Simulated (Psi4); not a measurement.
# H2 (hydrogen) at HF/3-21G

What is the vertical electron affinity of H2 (hydrogen) at HF/3-21G? 

Program for the calculation: Psi4 1.11.

1 further run of the same task is left out (set aside as unsound or not needed).

**What is known from experiment.**

H₂ is two protons held by a single σ bond made of one electron pair, and its light nuclei make zero-point motion and isotopic mass matter in almost every measured energy. Coulomb explosion imaging of a supersonic jet gives an equilibrium distance of 1.34 a.u., from a Morse fit to the measured potential [9]. This is unusually short against the accepted value of about 1.4 a.u. and is a poor test of a calculated bond length.

The strength of the bond has been measured very precisely in D₂. Laser spectroscopy of a supersonic beam gives an adiabatic ionization energy of 124745.39374 ± 0.00003 cm⁻¹ between rovibrational ground levels, and a thermochemical cycle then gives D₀ = 36748.36228 ± 0.00003 cm⁻¹ for the centroid of the N = 0 level [5]. The static well depth of D₂ is greater than D₀ by the zero-point energy, roughly 0.19 eV. The static adiabatic ionization energy lies above the measured one by roughly 0.09 eV, because the ion is more weakly bound and has less zero-point energy.

Rotation of H₂ appears in the Raman spectrum of para-enriched gas at about 3 bar and room temperature, with lines at 355 (J = 0→2), 586 (1→3), 812 (2→4) and 1032 cm⁻¹ (3→5) [6]. High in the ground-state well, the v = 11 levels of H₂ with J = 1, 3, 4 and 5 lie at 32937.7554 ± 0.0016, 33186.4791 ± 0.0016, 33380.1025 ± 0.0033 and 33615.5371 ± 0.0018 cm⁻¹ above v = 0, J = 0; they were extracted from two-photon EF–X transitions using known EF level energies [7]. They test the anharmonic part of the potential, not a harmonic frequency.

Electronic excitation weakens the bond. In VUV absorption of D₂, the B state has its v = 0 and v = 1 levels (J = 0) at 90633.47 and 91575.79 cm⁻¹ above the ground level, each ± 0.03 cm⁻¹ [4], a much smaller vibrational spacing than in the ground state. The C ¹Πᵤ⁻ level with v = 0, J = 1 lies at 99424.672 ± 0.006 cm⁻¹, an earlier laser value quoted in [4]. The Q(1) line of the D–X (0,0) band of D₂ is at 113162.66 ± 0.06 cm⁻¹ [8].

Electron energy loss shows broader envelopes. Fits averaged over beam energies of 14–25 keV put the main excitation peak at 12.67 ± 0.02 eV in H₂ and 12.80 ± 0.04 eV in D₂, for gas at about 30 K [2]. A fit with three excitation peaks at 18.6 keV, on gas with 96 % D₂, gives 11.793 ± 0.020, 12.730 ± 0.005 and 14.875 ± 0.011 eV [3]. The two D₂ values near 12.8 eV are not the same quantity: the first is the only excitation peak in its fit, the second is one of three.

The closed shell interacts only weakly with rare gases. At room temperature, the second virial coefficient of the deuteron shielding of dilute D₂, after subtraction of an estimated bulk susceptibility term, is −0.55 ± 0.20 in He, 0.27 ± 0.09 in Ne and −3.78 ± 0.62 ppm mL/mol in Ar [1]. The Ne value is a small difference of two large terms and is opposite in sign to the calculated −0.38 ppm mL/mol, so its sign is not secure.

Sources

[1] "Weak intermolecular interactions in gas-phase NMR" (2011, arXiv:1107.5261)
[2] "Electron scattering on hydrogen and deuterium molecules at 14-25 keV by the "Troitsk nu-mass" experiment" (2016, arXiv:1603.04243)
[3] "Precision measurement of the electron energy-loss function in tritium and deuterium gas for the KATRIN experiment" (2021, arXiv:2105.06930)
[4] "VUV Fourier-transform absorption study of the Lyman and Werner bands in D2" (2012, arXiv:1204.3024)
[5] "Improved Ionization and Dissociation Energies of the Deuterium Molecule" (2022, arXiv:2202.00532)
[6] "Reconversion of Parahydrogen Gas in Surfactant-Coated Glass NMR Tubes" (2023, doi:10.3390/molecules28052329)
[7] "Precision measurements and test of molecular theory in highly excited vibrational states of H2 (v = 11)" (2016, doi:10.1007/s00340-016-6570-1)
[8] "VUV Spectroscopic Study of the D^1\Pi State of Molecular Deuterium" (2013, arXiv:1301.0415)
[9] "Determination of the He-He, Ne-Ne, Ar-Ar, and H$_{2}$ interaction potential by wave function imaging" (2018, arXiv:1802.02787)

This is context; the session makes no direct comparison.

## 1. The structure to begin with

H2: 2 atoms, total charge 0, spin state singlet. SMILES: `[H][H]`. Geometry: relaxed at PBE0-D4/def2-TZVP.

Bond lengths: H1–H2 0.746 Å.

## 2. Energy and forces at HF/3-21G

input.dat

```
memory 1600 mb

molecule {
  H      0.60338955    -0.18746083     0.31274967
  H     -0.60338955     0.18746083    -0.31274967
  units au
  symmetry c1
  no_reorient
  no_com
}

set {
  puream true
  e_convergence 1e-09
  d_convergence 1e-08
  scf_type pk
}

e_tot, wfn = gradient("scf/3-21G", return_wfn=True)
oeprop(wfn, "MULLIKEN_CHARGES", "LOWDIN_CHARGES", "MAYER_INDICES")
```

Launch:

```sh
$ psi4 -i input.dat -o output.dat -n 1
```

output.dat:

```text
[...]
  Running in c1 symmetry.
[...]
  Nuclear repulsion =    0.709214244738328
[...]
  Multiplicity = 1
[...]
  Nalpha       = 1
  Nbeta        = 1
[...]
    Number of basis functions: 4
[...]
   @RHF iter   1:    -1.12136323989204   -2.71665e-01   1.10462e-02 ADIIS/DIIS
[...]
   @RHF iter   5:    -1.12286737239042    0.00000e+00   1.91282e-12 DIIS
[...]
    Orbital Energies [Eh]
    ---------------------
    Doubly Occupied:
       1A     -0.590747
    Virtual:
       2A      0.262387     3A      0.923585     4A      1.518254
    Final Occupation by Irrep:
              A
    DOCC [     1 ]
    NA   [     1 ]
    NB   [     1 ]
  @RHF Final Energy:    -1.12286737239042
   => Energetics <=
    Nuclear Repulsion Energy =              0.7092142447383281
    One-Electron Energy =                  -2.4826687687112967
    Two-Electron Energy =                   0.6505871515825441
    Total Energy =                         -1.1228673723904246
[...]
 Multipole Moments:
 ------------------------------------------------------------------------------------
     Multipole            Electronic (a.u.)      Nuclear  (a.u.)        Total (a.u.)
 ------------------------------------------------------------------------------------
 L = 1.  Multiply by 2.5417464519 to convert [e a0] to [Debye]
 Dipole X            :         -0.0000000            0.0000000           -0.0000000
 Dipole Y            :          0.0000000            0.0000000            0.0000000
 Dipole Z            :         -0.0000000            0.0000000           -0.0000000
 Magnitude           :                                                    0.0000000
[...]
  -Total Gradient:
     Atom            X                  Y                   Z
    ------   -----------------  -----------------  -----------------
       1        0.007309894570    -0.002271035193     0.003788874227
       2       -0.007309894570     0.002271035193    -0.003788874227
[...]
  Mulliken Charges: (a.u.)
   Center  Symbol    Alpha    Beta     Spin     Total
       1     H     0.50000  0.50000  0.00000 -0.00000
       2     H     0.50000  0.50000  0.00000  0.00000
   Total alpha =  1.00000, Total beta =  1.00000, Total charge = -0.00000
  Lowdin Charges: (a.u.)
   Center  Symbol    Alpha    Beta     Spin     Total
       1     H     0.50000  0.50000  0.00000 -0.00000
       2     H     0.50000  0.50000  0.00000  0.00000
  Total alpha =  1.00000, Total beta =  1.00000, Total charge = -0.00000
[...]
```

Run time: 1.5 s. Hardware: 1 thread of Intel Xeon 6975P-C (Granite Rapids), shared host; peak memory 0.17 GiB.

## 3. The doublet anion: a single-point energy at UHF/3-21G

input.json

```json
{
 "schema_name": "qcschema_input",
 "schema_version": 1,
 "molecule": {
  "schema_name": "qcschema_molecule",
  "schema_version": 2,
  "symbols": ["H", "H"],
  "geometry": [0.60338955, -0.18746083, 0.31274967, -0.60338955, 0.18746083, -0.31274967],
  "molecular_charge": -1,
  "molecular_multiplicity": 2,
  "fix_symmetry": "c1"
 },
 "driver": "energy",
 "model": {
  "method": "hf",
  "basis": "3-21G"
 },
 "keywords": {
  "reference": "uhf",
  "puream": true,
  "e_convergence": 1e-09,
  "d_convergence": 1e-08,
  "scf_type": "pk",
  "maxiter": 200,
  "scf_properties": ["MAYER_INDICES", "WIBERG_LOWDIN_INDICES", "LOWDIN_CHARGES"]
 }
}
```

Launch:

```sh
$ psi4 --qcschema input.json -n 1 --memory 1600MB
```

stdout:

```text
[...]
  Running in c1 symmetry.
[...]
  Nuclear repulsion =    0.709214244738328
[...]
  Multiplicity = 2
[...]
  Nalpha       = 2
  Nbeta        = 1
[...]
    Number of basis functions: 4
[...]
   @UHF iter   1:    -0.86328798027355   -1.35897e-02   1.80451e-02 ADIIS/DIIS
[...]
   @UHF iter   6:    -0.86705297128192   -1.13064e-11   1.67437e-09 DIIS
[...]
   @S^2 Observed:                7.502281774E-01
[...]
    Orbital Energies [Eh]
    ---------------------
    Alpha Occupied:
       1A     -0.241746     2A      0.249174
    Alpha Virtual:
       3A      1.291386     4A      1.887543
    Beta Occupied:
       1A     -0.154373
    Beta Virtual:
[...]
  @UHF Final Energy:    -0.86705297128192
   => Energetics <=
    Nuclear Repulsion Energy =              0.7092142447383283
    One-Electron Energy =                  -3.0055900953365438
    Two-Electron Energy =                   1.4293228793162993
    Total Energy =                         -0.8670529712819159
  UHF NO Occupations:
  HONO-1 :    1  A 1.9998859
  HONO-0 :    2  A 1.0000000
[...]
 Multipole Moments:
 ------------------------------------------------------------------------------------
     Multipole            Electronic (a.u.)      Nuclear  (a.u.)        Total (a.u.)
 ------------------------------------------------------------------------------------
 L = 1.  Multiply by 2.5417464519 to convert [e a0] to [Debye]
 Dipole X            :         -0.0000000            0.0000000           -0.0000000
 Dipole Y            :          0.0000000            0.0000000            0.0000000
 Dipole Z            :         -0.0000000            0.0000000           -0.0000000
 Magnitude           :                                                    0.0000000
[...]
```

The result, in JSON:

```text
{
 "driver": "energy",
 "model": {
  "method": "hf",
  "basis": "3-21G"
 },
 "success": true,
 "return_result": -0.867052971281916,
 "properties": {
  "calcinfo_nbasis": 4,
  "calcinfo_nmo": 4,
  "calcinfo_nalpha": 2,
  "calcinfo_nbeta": 1,
  "calcinfo_natom": 2,
  "nuclear_repulsion_energy": 0.7092142447383283,
  "return_energy": -0.867052971281916,
  "scf_one_electron_energy": -3.0055900953365438,
  "scf_two_electron_energy": 1.4293228793162993,
  "scf_dipole_moment": [-6.245004513516506e-16, 4.092601131822876e-34, -1.9644485432749806e-32],
  "scf_total_energy": -0.867052971281916,
  "scf_iterations": 6
 }
}
```

Run time: 1.6 s. Hardware: 1 thread of Intel Xeon 6975P-C (Granite Rapids), shared host; peak memory 0.17 GiB.

## 4. Outcome

Level: HF/3-21G.

| quantity | value |
| --- | --- |
| singlet H2: total energy | -1.12287 Eh |
| singlet H2: dipole moment | 0.00 D |
| singlet H2: HOMO energy | -16.08 eV |
| singlet H2: LUMO energy | 7.14 eV |
| singlet H2: HOMO–LUMO gap | 23.21 eV |
| singlet H2: largest force on an atom | 0.439 eV/Å |
| doublet anion: total energy | -0.86705 Eh |
| doublet anion: HOMO energy (highest over α and β) | 6.78 eV |
| doublet anion: LUMO energy (lowest over α and β) | 17.93 eV |
| doublet anion: ⟨S²⟩ | 0.750 |
| vertical electron affinity (to the doublet anion) | -6.961 eV |

In words: The anion lies 6.96 eV (161 kcal/mol) above the neutral: the electron isn't bound at this level, and such a value depends on the basis. Without diffuse functions anions come out too high. Hartree–Fock misses the correlation that binds many anions. The largest force (singlet H2) is 0.44 eV/Å: the shape isn't a stationary point for this species at this level. The HOMO (doublet anion) lies at positive energy, 6.78 eV: the electron is unbound at this level or held by a compact basis; values depend on the basis.
